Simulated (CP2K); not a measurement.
**HF/3-21G run of H2Se (hydrogen selenide)**

Aim: the vertical ionisation energy of H2Se (hydrogen selenide) at HF/3-21G, from 2 runs. 

The results are computed with CP2K 2026.2.

4 further runs of the same task are left out: 3 that didn't finish, 1 set aside as unsound or not needed.

**The experiment to reproduce.**

NIST CCCBDB quotes, for the gas: dipole moment 0.63 D.

The runs below are set against these values where they give the same quantity.

## Step 1: The molecule

H2Se: 3 atoms, total charge 0, spin state singlet. SMILES: `[SeH2]`. Geometry: relaxed at PBE0-D4/def2-TZVP.

Bond lengths: Se1–H2 1.467 Å, Se1–H3 1.467 Å. Angles: H2–Se1–H3 91.2°.

## Step 2: The energy at HF/3-21G

run.inp

```
&FORCE_EVAL
   METHOD Quickstep
   &DFT
      BASIS_SET_FILE_NAME ./3_21g.basis
      POTENTIAL_FILE_NAME POTENTIAL
      ! Quickstep
      &QS
         METHOD GAPW
         EPS_DEFAULT 1.0E-10
      &END QS
      &MGRID
         CUTOFF 280
         REL_CUTOFF 50
         NGRIDS 4
      &END MGRID
      &POISSON
         PERIODIC NONE
         POISSON_SOLVER WAVELET
      &END POISSON
      &SCF
         SCF_GUESS ATOMIC
         EPS_SCF 1.0E-07
         MAX_SCF 150
         ADDED_MOS 5
         &DIAGONALIZATION
            ALGORITHM STANDARD
         &END DIAGONALIZATION
         &MIXING
            METHOD DIRECT_P_MIXING
            ALPHA 0.4
         &END MIXING
      &END SCF
      &XC
         &XC_FUNCTIONAL NONE
         &END XC_FUNCTIONAL
         ! exact exchange
         &HF
            FRACTION 1
            &SCREENING
               EPS_SCHWARZ 1.0E-10
            &END SCREENING
            &MEMORY
               MAX_MEMORY 1050
            &END MEMORY
         &END HF
      &END XC
      ! extra output
      &PRINT
         &MOMENTS
            PERIODIC F
            REFERENCE COM
            MAX_MOMENT 1
         &END MOMENTS
         &MO ON
            ENERGIES T
            OCCUPATION_NUMBERS T
            NDIGITS 6
            &EACH
               QS_SCF 0
            &END EACH
            ADD_LAST NUMERIC
         &END MO
         &LOWDIN ON
         &END LOWDIN
         &HIRSHFELD OFF
         &END HIRSHFELD
      &END PRINT
   &END DFT
   &SUBSYS
      &CELL
         ABC 11.9 11.9 11.9
         PERIODIC NONE
      &END CELL
      &COORD
         Se     0.560660    -0.274700     0.280190
         H      0.045430     1.091880     0.143880
         H     -0.606090    -0.817190    -0.424060
      &END COORD
      &TOPOLOGY
         &CENTER_COORDINATES
         &END CENTER_COORDINATES
      &END TOPOLOGY
      &KIND Se
         BASIS_SET 3-21G
         POTENTIAL ALL
         LEBEDEV_GRID 194
         RADIAL_GRID 100
      &END KIND
      &KIND H
         BASIS_SET 3-21G
         POTENTIAL ALL
         LEBEDEV_GRID 194
         RADIAL_GRID 100
      &END KIND
   &END SUBSYS
&END FORCE_EVAL

&GLOBAL
   PROJECT_NAME run
   RUN_TYPE ENERGY
   PRINT_LEVEL MEDIUM
&END GLOBAL
```

Started as:

```sh
$ OMP_NUM_THREADS=1 cp2k.psmp -i run.inp > run.out 2>&1
```

The log of the run (excerpt; [...] marks lines left out):

```text
CP2K| version string:                                       CP2K version 2026.2
[...]
 GLOBAL| Method name                                                        CP2K
[...]
 GLOBAL| Run type                                                         ENERGY
[...]
 DFT| Spin restricted Kohn-Sham (RKS) calculation                            RKS
 DFT| Multiplicity                                                             1
[...]
 DFT| Charge                                                                   0
[...]
 QS| Method:                                                                GAPW
[...]
 QS| Density cutoff [a.u.]:                                                140.0
[...]
 QS| Relative density cutoff [a.u.]:                                        25.0
[...]
                             - Atoms:                                          3
[...]
                             - Spherical basis functions:                     26
[...]
 Number of electrons:                                                         36
[...]
     1 P_Mix/Diag. 0.40E+00    1.5     0.35104968     -2389.6236942536 -2.39E+03
[...]
    13 DIIS/Diag.  0.22E-07    0.6     0.00000001     -2389.6158340565  1.82E-12
  *** SCF run converged in    13 steps ***
[...]
  Overlap energy of the core charge distribution:               0.00001028912066
  Self energy of the core charge distribution:               -642.23580927186265
  Core Hamiltonian energy:                                  -1929.35952330497003
  Hartree energy:                                             102.17499099937126
  Exchange-correlation energy:                                  0.00000000000000
  Hartree-Fock Exchange energy:                               -86.09325227438926
[...]
                     Mulliken Population Analysis
 #  Atom  Element  Kind  Atomic population                           Net charge
       1     Se       1         33.997587                              0.002413
       2     H        2          1.001205                             -0.001205
       3     H        2          1.001208                             -0.001208
 # Total charge                             36.000000                  0.000000
[...]
  Dipole moment [Debye]
    X= -0.9553285E+00 Y=  0.4680658E+00 Z= -0.4774170E+00  Total=      1.1660468
 ENERGY| Total FORCE_EVAL ( QS ) energy [hartree]          -2389.615834056520271
[...]
```

It took 10 s on 1 thread of Arm Neoverse V1, shared host; peak memory 0.71 GiB.

## Step 3: The doublet cation

mol.inp

```
&GLOBAL
    PROJECT_NAME mol
    RUN_TYPE ENERGY
    PRINT_LEVEL MEDIUM
&END GLOBAL

&FORCE_EVAL
    METHOD QUICKSTEP
    &DFT
        BASIS_SET_FILE_NAME ./3_21g.basis
        POTENTIAL_FILE_NAME POTENTIAL
        CHARGE 1
        MULTIPLICITY 2
        LSD T
        &QS
            METHOD GAPW
            EPS_DEFAULT 1.0E-10
        &END QS
        &MGRID
            CUTOFF 280
            REL_CUTOFF 50
            NGRIDS 4
        &END MGRID
        &POISSON
            PERIODIC NONE
            POISSON_SOLVER WAVELET
        &END POISSON
        &SCF
            SCF_GUESS ATOMIC
            EPS_SCF 1.0E-06
            MAX_SCF 40
            &OT
                MINIMIZER CG
                PRECONDITIONER FULL_SINGLE_INVERSE
                LINESEARCH 3PNT
            &END OT
            &OUTER_SCF
                EPS_SCF 1.0E-06
                MAX_SCF 10
            &END OUTER_SCF
        &END SCF
        &XC
            &XC_FUNCTIONAL NONE
            &END XC_FUNCTIONAL
            &HF
                FRACTION 1
                &SCREENING
                    EPS_SCHWARZ 1.0E-10
                &END SCREENING
                &MEMORY
                    MAX_MEMORY 1050
                &END MEMORY
            &END HF
        &END XC
        &PRINT
            &MOMENTS
                PERIODIC F
                REFERENCE COM
                MAX_MOMENT 1
            &END MOMENTS
            &MO_CUBES
                NLUMO 3
                NHOMO -1
                WRITE_CUBE F
            &END MO_CUBES
            &LOWDIN ON
            &END LOWDIN
            &HIRSHFELD OFF
            &END HIRSHFELD
            &MO_MOLDEN ON
                NDIGITS 8
                NLUMO 3
            &END MO_MOLDEN
        &END PRINT
    &END DFT
    &SUBSYS
        &CELL
            ABC 11.9 11.9 11.9
            PERIODIC NONE
        &END CELL
        &COORD
            SCALED T
            Se   0.54902311   0.46537437   0.52959034
            H    0.50572647   0.58021303   0.51813571
            H    0.45097689   0.41978697   0.47040966
        &END COORD
        &KIND Se
            BASIS_SET 3-21G
            POTENTIAL ALL
            LEBEDEV_GRID 194
            RADIAL_GRID 100
        &END KIND
        &KIND H
            BASIS_SET 3-21G
            POTENTIAL ALL
            LEBEDEV_GRID 194
            RADIAL_GRID 100
        &END KIND
    &END SUBSYS
&END FORCE_EVAL
```

Started as:

```sh
$ OMP_NUM_THREADS=1 cp2k.psmp -i mol.inp -o mol.out
```

The log of the run (excerpt; [...] marks lines left out):

```text
CP2K| version string:                                       CP2K version 2026.2
[...]
 GLOBAL| Method name                                                        CP2K
[...]
 GLOBAL| Run type                                                         ENERGY
[...]
 DFT| Spin unrestricted (spin-polarized) Kohn-Sham calculation               UKS
 DFT| Multiplicity                                                             2
[...]
 DFT| Charge                                                                   1
[...]
 QS| Method:                                                                GAPW
[...]
 QS| Density cutoff [a.u.]:                                                140.0
[...]
 QS| Relative density cutoff [a.u.]:                                        25.0
[...]
                             - Atoms:                                          3
[...]
                             - Spherical basis functions:                     26
[...]
 Number of electrons:                                                         18
[...]
     1 OT CG       0.64E-01    1.6     1.60233822     -2312.8060090762 -2.31E+03
[...]
    32 OT CG       0.77E-03    0.8     0.00000092     -2389.2889304114 -2.73E-12
  *** SCF run converged in    32 steps ***
[...]
  Overlap energy of the core charge distribution:               0.00001028910659
  Self energy of the core charge distribution:               -642.23580927186265
  Core Hamiltonian energy:                                  -1929.60609657331156
  Hartree energy:                                             102.53635934734668
  Exchange-correlation energy:                                  0.00000000000000
  Hartree-Fock Exchange energy:                               -85.82283384200068
[...]
                     Mulliken Population Analysis
 #  Atom  Element  Kind  Atomic population (alpha,beta) Net charge  Spin moment
       1     Se       1        17.223322    16.036041     0.740637     1.187281
       2     H        2         0.388341     0.481982     0.129677    -0.093642
       3     H        2         0.388337     0.481977     0.129686    -0.093639
 # Total charge and spin       18.000000    17.000000     1.000000     1.000000
[...]
  Dipole moment [Debye]
    X= -0.1682490E+01 Y=  0.8242557E+00 Z= -0.8407187E+00  Total=      2.0535281
[...]
 HOMO - LUMO gap [eV] :   12.524274
 ENERGY| Total FORCE_EVAL ( QS ) energy [hartree]          -2389.288930411390538
[...]
```

Run time: 15 min. Hardware: 1 thread of Arm Neoverse V1, shared host; peak memory 0.75 GiB.

## Step 4: Outcome

Level: HF/3-21G.

| quantity | value |
| --- | --- |
| singlet H2Se: total energy | -2389.61583 Eh |
| singlet H2Se: dipole moment | 1.17 D |
| singlet H2Se: HOMO energy | -9.69 eV |
| singlet H2Se: LUMO energy | 4.18 eV |
| singlet H2Se: HOMO–LUMO gap | 13.87 eV |
| doublet cation: total energy | -2389.28893 Eh |
| doublet cation: HOMO energy (highest over α and β) | -20.23 eV |
| doublet cation: LUMO energy (lowest over α and β) | -8.15 eV |
| doublet cation: ⟨S²⟩ | 0.759 |
| vertical ionisation energy (to the doublet cation) | 8.896 eV |

Removing an electron at fixed nuclei costs 8.90 eV (858 kJ/mol). The negative HOMO energy of the first species, 9.69 eV, lies 0.80 eV above that difference. At HF/3-21G: The measured dipole moment is 0.63 D (NIST CCCBDB); the computed value is 0.54 D (85 %) too high.
